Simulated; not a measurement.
# Sc3Pd: one candidate of a structure search, part 2 of 2

The task: take a trial cell of Sc3Pd to zero force and stress.

DFT PBE, scalar-relativistic, plane waves, PAW. Earlier steps stand in the parts before.

## 4. Spin check on a coarse mesh

Contents of input.yaml:

```yaml
crystal:
  lattice:
    - [4.3703997737, 0.0, 0.0]
    - [0.0, 4.3703997737, 0.0]
    - [0.0, 0.0, 4.3703997737]
  atoms:
    - { symbol: Sc, position: [0.0, 0.5, 0.5], spin: 1.0 }
    - { symbol: Sc, position: [0.5, 0.5, 0.0], spin: 1.0 }
    - { symbol: Sc, position: [0.5, 0.0, 0.5], spin: 1.0 }
    - { symbol: Pd, position: [0.0, 0.0, 0.0], spin: 1.0 }
basis:
  ecutwfc: 420
kpoints:
  mp_grid: { grid: [4, 4, 4] }
hamiltonian:
  xc: pbe
scf:
  occupations: { method: gaussian, width: 0.1 }
  lower_state_search: "off"
output:
  forces: true
  stress: true
  eigenvalues: true
  populations: true
magnetization:
  spin_polarized: true
```

Launch:

```
$ dft run input.yaml --threads 1 --pin off --max-ram 2048MiB --backend cpu --events-out ev --progress --plain --runs-dir out
```

Log, cut to the lines that bear on the results:

```text
[...]
SCF converged after 17 iterations
Magnetization: 0.5563 μB (25.7781 up, 25.2219 down)
Absolute magnetization: 0.6113 μB (∫|ρ↑−ρ↓|, with the PAW one-centre terms)
Spin contamination: 0.0045 ħ² per cell (⟨S²⟩ above its minimum at these occupations)
Per-site moments (μB) at R_I (Å): [(0.14090439669886712, 1.274764968047762), (0.1409043966988672, 1.274764968047762), (0.14090439669886692, 1.274764968047762), (-0.01060225566354455, 1.274764968047762)]
Free energy (F): -13381.526001 eV
[...]
E sigma→0 (E₀):  -13381.511249 eV
Entropy (-TS):   -0.029504 eV (-7.376 meV/atom)
Fermi energy:    12.021562 eV
[...]
--- Forces (eV/Å), atoms counted from 1 ---
  atom   1  Sc     0.00000000    -0.00000000    -0.00000000
  atom   2  Sc     0.00000000    -0.00000000    -0.00000000
  atom   3  Sc     0.00000000    -0.00000000    -0.00000000
  atom   4  Pd    -0.00000000    -0.00000000     0.00000000
[...]
--- Stress (GPa, compression-positive) ---
       -0.217613       0.000000       0.000000
        0.000000      -0.217613       0.000000
        0.000000       0.000000      -0.217613
  P = ⅓ Tr σ = -0.2176 GPa (-2.176 kbar)
--- Band table (eV; the first three rows and the last of 20) ---
[...]
--- Löwdin populations: 4 sites ---
  site symbol       q [e]    m [muB]
     0     Sc     11.0103     0.1861
     1     Sc     11.0103     0.1861
     2     Sc     11.0103     0.1861
     3     Pd     17.2815    -0.0168
  spilling = 0.013485 (of n_electrons = 51.000000)
```

It took 8.1 s on 1 thread of Arm Neoverse V1, shared host; peak memory 0.35 GiB.

Site by site:

| atom | moment in the atom's sphere (μB) | Löwdin electrons |
| --- | --- | --- |
| Sc1 | 0.14 | 11.01 |
| Sc2 | 0.14 | 11.01 |
| Sc3 | 0.14 | 11.01 |
| Pd4 | -0.01 | 17.28 |

The Löwdin counts miss 0.69 of the 51 electrons, which the atomic orbitals do not span, so they are no charges.

The same cell is solved with trial moments on Pd and Sc. The largest site moment that stays is 0.14 μB and the cell's total 0.56 μB. The workflow keeps spin only above 0.25 μB on a site, so the next run goes without spin, although a moment survived, so a magnetic state may lie a little lower.

## 5. Relaxation on the finer mesh

The end of the coarse run is made exact in the group found at a tolerance of 0.06 Å and reduced to its primitive cell.

Contents of input.yaml:

```yaml
crystal:
  lattice:
    - [4.3703997737, 0.0, 0.0]
    - [0.0, 4.3703997737, 0.0]
    - [0.0, 0.0, 4.3703997737]
  atoms:
    - { symbol: Sc, position: [0.0, 0.5, 0.5] }
    - { symbol: Sc, position: [0.5, 0.5, 0.0] }
    - { symbol: Sc, position: [0.5, 0.0, 0.5] }
    - { symbol: Pd, position: [0.0, 0.0, 0.0] }
basis:
  ecutwfc: 420
kpoints:
  mp_grid: { grid: [10, 10, 10] }
hamiltonian:
  xc: pbe
scf:
  occupations: { method: gaussian, width: 0.1 }
output:
  forces: true
  stress: true
  eigenvalues: true
relax:
  adjacent_minimum: "off"
  f_tol: 0.01
  max_steps: 80
  cell: { stress_tol: 0.05 }
```

Launch:

```
$ dft run input.yaml --threads 1 --pin off --max-ram 2048MiB --backend cpu --events-out ev --progress --plain --runs-dir out
```

Log, cut to the lines that bear on the results:

```text
Warning: RAYON_NUM_THREADS=1 ignored (pool sized by the plan → 1); use --threads N
[...]
Pseudopotentials: kind: paw
Pseudopotential: Sc, paw, valence charge 11, recommended cutoff 420 eV (normal), Sc.paw
Pseudopotential: Pd, paw, valence charge 18, recommended cutoff 420 eV (normal), Pd.paw
Functional definition: PBE
[...]
Crystal: 4 atoms, lattice volume = 83.476 Å³
Basis set: ecut = 420 eV, 1647 PW (Γ), exchange–correlation on 60×60×60 points (8 copies of the dense FFT grid, shifted against one another)
Bands: 31, of which v1, the nominal top of the filled ones, is band 26 counted from 1 (25 counted from 0)
Symmetry: 48 space group operations
Space group: Pm-3m (ITA 221), of the structure as read, at distance tolerance 4.4e-5 Å
k-points: 56 of 1000
[...]
SCF iter   1: F=—  HF=-13381.487481 eV  |F-HF|=—  |Δ(HF+E_count)|=         —  Δρ=2.79e-3  dr2=6.87e-3  ethr=1.77e-3  ⟨swp⟩=4.0  Hψ=5844  notcnv=0
[...]
       -0.000880       0.000000      -0.000000
        0.000000      -0.000880       0.000000
       -0.000000       0.000000      -0.000880
  P = ⅓ Tr σ = -0.0009 GPa (-0.009 kbar)
--- Band table (eV; the first three rows and the last of 56) ---
[...]
--- Relaxed structure (3 steps of the walk, 3 accepted, 1 SCFs on fresh bases) ---
  F+E_penalty+E_count = -13381.48738177 eV   max|allowed force component| = 5.496e-29 eV/Å   (the final SCF, on the basis selected at the relaxed cell)
  cell:  # Å, volume = 83.0857 Å³
    - [4.3635709848213455, -2.5679065925163143e-34, 6.419766481290786e-35]
    - [-1.2839532962581572e-34, 4.3635709848213455, 0.0]
    - [9.62964972193618e-35, 0.0, 4.3635709848213455]
  atoms:
    - { symbol: Sc, position: [1.388588187829072e-35, 0.49999999999999994, 0.49999999999999994] }
    - { symbol: Sc, position: [0.49999999999999994, 0.49999999999999994, 5.451069332436205e-37] }
    - { symbol: Sc, position: [0.49999999999999994, 6.067900862092053e-36, 0.49999999999999994] }
    - { symbol: Pd, position: [-1.7213903155867252e-36, -1.9652539435096523e-36, -6.024866104190739e-37] }
```

Wall time 35 s (1 thread of Arm Neoverse V1, shared host); peak memory 0.41 GiB.

Relaxation path:

| step | energy from step 1 (eV/cell) | largest force component (eV/Å) | pressure (GPa) | volume (Å³) |
| --- | --- | --- | --- | --- |
| 1 | 0.0000 | 0.0000 | -0.34 | 83.48 |
| 2 | -0.0004 | 0.0000 | 0.23 | 82.82 |
| 3 | -0.0005 | 0.0000 | 0.00 | 83.09 |
| 4 | -0.0004 | 0.0000 | 0.00 | 83.09 |

Step 1 is the start. Step 4 repeats the geometry before it on a plane-wave basis chosen anew for that cell, so its energy need not be comparable with the rows above.

|  | before | after | change |
| --- | --- | --- | --- |
| a (Å) | 4.370 | 4.364 | -0.2 % |
| b (Å) | 4.370 | 4.364 | -0.2 % |
| c (Å) | 4.370 | 4.364 | -0.2 % |
| volume (Å³/atom) | 20.87 | 20.77 | -0.5 % |
| shortest distance (Å) | 3.090 | 3.086 | -0.2 % |
| space group (0.01 Å) | Pm-3m | Pm-3m | same |

Forces and stress were held to the start's 48 operations: a distortion of lower symmetry was not tested.

## 6. Outcome

What follows sums up all 2 parts. Changes of volume or cell count from the first structure of part 1.

```
                              quantity                                                                      value
symmetry at the end (tolerance 0.05 Å)                                                space group Pm-3m (No. 221)
                     conventional cell  a = 4.364 Å, b = 4.364 Å, c = 4.364 Å, α = 90.00°, β = 90.00°, γ = 90.00°
                                volume                                                              20.77 Å³/atom
              energy over the elements                                                              -0.30 eV/atom
                       gap on the mesh                                                               none (metal)
```

**Reading.** The space group Pm-3m (No. 221) is kept, and the volume per atom grows by 12.3 % from the first guess. It lies below the elements, which doesn't yet make it stable: competing phases were not computed in this session. No finished test with a distortion of lower symmetry is shown, so the end may be a saddle point. Other magnetic orders were not searched.
